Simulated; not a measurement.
# Al: varying the input, part 2 of 2

The task: vary one input for Al at random, run each variation, and where one fails, undo its changes one group at a time.

DFT PBE, scalar-relativistic, plane waves, PAW for the reference; the trials change it, as their inputs show.

These settings were drawn at random to show what each does; none of the numbers is a converged property of the crystal.

The input of step 2, to which the differences refer:

```yaml
crystal:
  lattice:
    - [-1.59121869, 1.59121869, 1.59121869]
    - [1.59121869, -1.59121869, 1.59121869]
    - [1.59121869, 1.59121869, -1.59121869]
  atoms:
    - { symbol: Al, position: [0.0, 0.0, 0.0] }
basis:
  ecutwfc: 420
kpoints:
  mp_grid: { grid: [10, 10, 10] }
hamiltonian:
  xc: pbe
scf:
  occupations: { method: gaussian, width: 0.1 }
output:
  forces: true
  stress: true
  eigenvalues: true
```

### Step 8. Trial 5, with the band count set back

This is Al in the bcc structure; at room conditions it is fcc.

input.yaml

```yaml
crystal:
  lattice:
    - [-1.59121869, 1.59121869, 1.59121869]
    - [1.59121869, -1.59121869, 1.59121869]
    - [1.59121869, 1.59121869, -1.59121869]
  atoms:
    - { symbol: Al, position: [0.0, 0.0, 0.0] }
basis:
  ecutwfc: 500
kpoints:
  mp_grid: { grid: [3, 4, 1] }
hamiltonian:
  xc: r2scan
  dispersion: rvv10
scf:
  occupations: { method: tetrahedron_uncorrected }
  max_iter: 86
output:
  forces: true
  stress: true
  eigenvalues: true
```

Started as:

```
$ dft run input.yaml --threads 1 --pin off --max-ram 1331MiB --backend cpu --events-out ev --progress --plain --runs-dir out
```

The log of the run, cut to the lines that bear on the results:

```text
Warning: crystal.symmetry: narrowed to the stabiliser of the k-point mesh — unitary ops 48 → 2; excluded 46 operations that carry a point of the 3×4×1 mesh (shift [0, 0, 0]) off the mesh (the run samples exactly the mesh kpoints.mp_grid names, as under crystal.symmetry.detect: false, and [...]
Warning: RAYON_NUM_THREADS=1 ignored (pool sized by the plan → 1); use --threads N
[...]
Pseudopotentials: kind: paw
Pseudopotential: Al, paw, valence charge 3, recommended cutoff 500 eV (meta_gga), Al.paw
Functional definition: r2SCAN+rVV10
[...]
Crystal: 1 atoms, lattice volume = 16.116 Å³
Basis set: ecut = 500 eV, 381 PW (Γ), exchange–correlation on 96×96×96 points (64 copies of the dense FFT grid, shifted against one another)
Bands: 6, of which v1, the nominal top of the filled ones, is band 2 counted from 1 (1 counted from 0)
Symmetry: 2 space group operations
k-points: 7 of 12
[...]
rVV10 density: all electrons in the spheres
[...]
SCF iter   1: F=—  HF=-541.856028 eV  |F-HF|=—  |Δ(HF+E_count)|=         —  Δρ=4.88e-3  dr2=3.31e-3  dr2_τ=2.99e-3  ethr=1.77e-3  ⟨swp⟩=4.3  Hψ=367  notcnv=0
[...]
SCF iter   6: F=-541.859990 eV  HF=-541.859990 eV  |F-HF|=1.32e-10  |Δ(HF+E_count)|=   1.46e-9  Δρ=1.82e-6  dr2=4.67e-10  dr2_τ=1.65e-12  ethr=6.43e-11  ⟨swp⟩=1.0  Hψ=154  notcnv=0
[...]
SCF converged after 6 iterations
Free energy (F): -541.859990 eV
[...]
E sigma→0 (E₀):  -541.859990 eV
Entropy (-TS):   -0.000030 eV (-0.030 meV/atom)
Fermi energy:    9.236242 eV
[...]
--- Forces (eV/Å), atoms counted from 1 ---
  atom   1  Al     0.00000000     0.00000000     0.00000000
[...]
--- Stress (GPa, compression-positive) ---
      -22.920313     -64.962751      48.125336
      -64.962751       4.469455      74.468813
       48.125336      74.468813     -13.476810
  P = ⅓ Tr σ = -10.6426 GPa (-106.426 kbar)
--- Band table (eV; the first three rows and the last of 7) ---
  k-point 0: bands = ["-3.7994", "22.3129", "22.3445", "22.3542", "24.4681", "24.4758"]
[...]
```

Run time: 6.2 s. Hardware: 1 thread of an Arm CPU, shared host; peak memory 0.3 GiB.

The run converges in 6 SCF iterations on 7 irreducible k-points: pressure -10.64 GPa, no gap on the mesh. It warns that the mesh lowers the symmetry.

### Step 9. Trial 6

input.yaml

```yaml
crystal:
  lattice:
    - [-1.59121869, 1.59121869, 1.59121869]
    - [1.59121869, -1.59121869, 1.59121869]
    - [1.59121869, 1.59121869, -1.59121869]
  atoms:
    - { symbol: Al, position: [0.0, 0.0, 0.0] }
basis:
  ecutwfc: 420
kpoints:
  mp_grid: { grid: [2, 2, 2], shift: [0, 0, 0.5] }
hamiltonian:
  xc: pbe
  dispersion: d4
scf:
  occupations: { method: cold, width: 0.022 }
  mixing: { globalisation: backtrack }
  initial_density: { chi_scale: 0, normalization: atom }
  max_iter: 80
  convergence: { dr2_threshold: "1e-7 eV" }
  self_checks: high
output:
  forces: false
  stress: true
  eigenvalues: true
  dos: { method: smearing }
```

Started as:

```
$ dft run input.yaml --threads 1 --pin off --max-ram 1331MiB --backend cpu --events-out ev --progress --plain --runs-dir out
```

The log of the run, cut to the lines that bear on the results:

```text
Warning: crystal.symmetry: narrowed to the stabiliser of the k-point mesh — unitary ops 48 → 8; excluded 40 operations that carry a point of the 2×2×2 mesh (shift [0, 0, 0.5]) off the mesh (the run samples exactly the mesh kpoints.mp_grid names, as under crystal.symmetry.detect: false, [...]
Warning: output.stress: scf.convergence.dr2_threshold = 1e-7 eV (the SCF's general default) is looser than the 1e-10 eV advised for a printed stress (1e-10 eV for each atom of the cell: 1). What an SCF threshold leaves in a stress goes as its square root, and in the free energy as the [...]
Warning: RAYON_NUM_THREADS=1 ignored (pool sized by the plan → 1); use --threads N
[...]
Pseudopotentials: kind: paw
Pseudopotential: Al, paw, valence charge 3, recommended cutoff 420 eV (normal), Al.paw
Functional definition: PBE
[...]
Crystal: 1 atoms, lattice volume = 16.116 Å³
Basis set: ecut = 420 eV, 321 PW (Γ)
Bands: 6, of which v1, the nominal top of the filled ones, is band 2 counted from 1 (1 counted from 0)
Symmetry: 8 space group operations
k-points: 3 of 8
[...]
SCF iter   1: F=—  HF=-537.149179 eV  |F-HF|=—  |Δ(HF+E_count)|=         —  Δρ=3.23e-2  dr2=1.91e-1  ethr=3.10e-3  ⟨swp⟩=4.3  Hψ=161  notcnv=0
[...]
SCF iter   5: F=-537.081073 eV  HF=-537.081073 eV  |F-HF|=5.21e-9  |Δ(HF+E_count)|=   1.75e-6  S|Δr|=    0.00e0  Δρ=1.66e-5  dr2=3.99e-8  ethr=1.00e-9  ⟨swp⟩=3.7  Hψ=66  notcnv=0
[...]
SCF converged after 5 iterations
Stability not checked: this state was not tested for a lower state beside it, because cold or Methfessel-Paxton smearing, or corrected tetrahedra, fill the levels in a way that the test cannot read (fill_not_monotonic; see scf.lower_state_search)
Free energy (F): -537.081073 eV
[...]
E sigma→0 (E₀):  -537.079870 eV
Entropy (-TS):   -0.003610 eV (-3.610 meV/atom)
Fermi energy:    8.971568 eV
[...]
--- Stress (GPa, compression-positive) ---
       13.393901     -49.866717       0.000000
      -49.866717      13.393901      -0.000000
       -0.000000       0.000000     -29.023521
  P = ⅓ Tr σ = -0.7452 GPa (-7.452 kbar)
--- Band table (eV) ---
  k-point 0: bands = ["-1.2730", "12.5473", "17.9974", "18.0927", "19.8372", "21.2959"]
[...]
```

Run time: 1.5 s. Hardware: 1 thread of an Arm CPU, shared host; peak memory 0.2 GiB.

The run converges in 5 SCF iterations on 3 irreducible k-points: pressure -0.75 GPa, no gap on the mesh. It warns that the mesh lowers the symmetry; that the typed SCF threshold is loose for the stress.

### Step 10. Trial 7

input.yaml

```yaml
crystal:
  lattice:
    - [-1.59121869, 1.59121869, 1.59121869]
    - [1.59121869, -1.59121869, 1.59121869]
    - [1.59121869, 1.59121869, -1.59121869]
  atoms:
    - { symbol: Al, position: [0.0, 0.0, 0.0] }
basis:
  ecutwfc: "46 Ry"
kpoints:
  mp_grid: { grid: [1, 6, 11], shift: [0.5, 0.5, 0] }
hamiltonian:
  xc: pbe
scf:
  occupations: { method: cold, width: 0.098 }
  mixing: { algorithm: broyden, ndim: 20, preconditioner: none, q_tf: 0.62 }
  max_iter: 60
output:
  forces: true
  stress: true
  eigenvalues: true
magnetization:
  spin_polarized: true
  initial_magnetization: 5.0
```

Started as:

```
$ dft run input.yaml --threads 1 --pin off --max-ram 1331MiB --backend cpu --events-out ev --progress --plain --runs-dir out
```

The log of the run:

```text
Error: inconsistent input (scf.mixing.q_tf, scf.mixing.preconditioner): is only consumed by preconditioner: auto | kerker | kerker_dos | resta | local_kerker
```

Wall time 0.02 s (1 thread, shared host); peak memory 0.05 GiB.

The program refuses the input.

### Step 11. Trial 7, with the mixing set back

Edit input.yaml of step 10 so:

```diff
@@ -15,3 +15,2 @@
   occupations: { method: cold, width: 0.098 }
-  mixing: { algorithm: broyden, ndim: 20, preconditioner: none, q_tf: 0.62 }
   max_iter: 60
```

Started as:

```
$ dft run input.yaml --threads 1 --pin off --max-ram 1331MiB --backend cpu --events-out ev --progress --plain --runs-dir out
```

The log of the run, cut to the lines that bear on the results:

```text
Warning: crystal.symmetry: narrowed to the stabiliser of the k-point mesh — unitary ops 48 → 2; excluded 46 operations that carry a point of the 1×6×11 mesh (shift [0.5, 0.5, 0]) off the mesh (the run samples exactly the mesh kpoints.mp_grid names, as under crystal.symmetry.detect: false, [...]
Warning: RAYON_NUM_THREADS=1 ignored (pool sized by the plan → 1); use --threads N
[...]
Pseudopotentials: kind: paw
Pseudopotential: Al, paw, valence charge 3, recommended cutoff 420 eV (normal), Al.paw
Functional definition: PBE
[...]
Crystal: 1 atoms, lattice volume = 16.116 Å³
Basis set: ecut = 625.861883657724 eV, 603 PW (Γ), exchange–correlation on 48×48×48 points (8 copies of the dense FFT grid, shifted against one another)
Bands: 8, of which v1, the nominal top of the filled ones, is band 2 counted from 1 (1 counted from 0)
Symmetry: 2 space group operations
k-points: 33 of 66
[...]
Starting moments: Σ|m| = 5 μB on 1 of 1 site
[...]
SCF iter   1: F=—  HF=-533.264524 eV  |F-HF|=—  |Δ(HF+E_count)|=         —  Δρ=6.35e-2 (↑6.35e-2 ↓6.11e-2)  dr2=7.01e-2  dr2_m=5.59e-1  M=0.912 μB ∫|m|=0.912 μB  β_m=0.30  ethr=2.34e-3  ⟨swp⟩=1.0  Hψ=5172  notcnv=0
[...]
WARN: the starting moments were not kept: the SCF closed with an absolute magnetisation of 1.2e-6 μB, where they sum to 5 μB in size (1 site). That is at most 0.1 of that sum. Measured as dr2_m measures the in/out step, that magnetisation stands 4.5e-13 eV from none, at or under the [...]
SCF converged after 16 iterations
Magnetization: 0.0000 μB (1.5000 up, 1.5000 down)
Absolute magnetization: 0.0000 μB (∫|ρ↑−ρ↓|, with the PAW one-centre terms)
Spin contamination: 0.0000 ħ² per cell (⟨S²⟩ above its minimum at these occupations)
Per-site moments (μB) at R_I (Å): [(3.45978536716823e-7, 1.1368795420261915)]
Free energy (F): -534.896442 eV
[...]
E sigma→0 (E₀):  -534.896069 eV
Entropy (-TS):   -0.001119 eV (-1.119 meV/atom)
Fermi energy:    7.478549 eV
Step filling:    the computed levels leave a gap of 0.0000 eV = 0.0 smearing widths at the electron count; against every level under it full and every level over it empty, smearing changes F+E_penalty+E_count by -1.037 meV and its σ→0 estimate by -0.664 meV
[...]
--- Forces (eV/Å), atoms counted from 1 ---
  atom   1  Al     0.00000000     0.00000000     0.00000000
[...]
--- Stress (GPa, compression-positive) ---
       20.341600     -61.986322     -67.548540
      -61.986322      19.253387      62.650875
      -67.548540      62.650875      21.330465
  P = ⅓ Tr σ = 20.3085 GPa (203.085 kbar)
--- Band table (eV; the first three rows and the last of 66) ---
  k-point 0 ↑: bands = ["3.0594", "5.4426", "14.3005", "16.5128", "19.3575", "21.5790", "27.7281", "29.6034"]
[...]
```

Wall time 4 s (1 thread of an Arm CPU, shared host); peak memory 0.23 GiB.

The run converges in 16 SCF iterations on 33 irreducible k-points: energy 2.52 eV per atom above the reference, pressure 20.31 GPa, no gap on the mesh, cell moment 0.00 μB. It warns that the starting moments were lost; that the state wasn't tested for a lower one; that the mesh lowers the symmetry.

### Step 12. Results

The summary covers parts 1 to 2.

```
trial                                                                                                                                      keys drawn  first outcome        set back  last run, energy against the reference (per atom)  its CPU time
    1                                                                                                                       the structure, the charge      converged            none                                                n/a        0.92 s
    2                                          the band count, the structure, the SCF limits, the k-points, the occupations, the task, the functional      converged            none                                                n/a        0.68 s
    3                                                                                             the SCF limits, the occupations, the density cutoff      converged            none                                           0.49 meV        0.87 s
    4                                                                                      the wavefunction cutoff, the outputs asked, the functional      converged            none                                                n/a        0.87 s
    5                                                        the band count, the dispersion correction, the k-points, the occupations, the functional        refused  the band count                                                n/a         5.9 s
    6  the dispersion correction, the SCF limits, the k-points, the mixing, the occupations, the outputs asked, the search for lower states, the task      converged            none                                                n/a        0.64 s
    7                                           the wavefunction cutoff, the SCF limits, the k-points, the mixing, the occupations, the spin settings        refused      the mixing                                            2.52 eV         3.1 s
```

Of the 7 drawn inputs in this table 5 converged at once. Energies (at zero smearing) are compared only where functional, U, dispersion, potentials, charge, fields and number of atoms are the reference's. These settings were drawn at random to show what each does; none of the numbers is a converged property of the crystal.
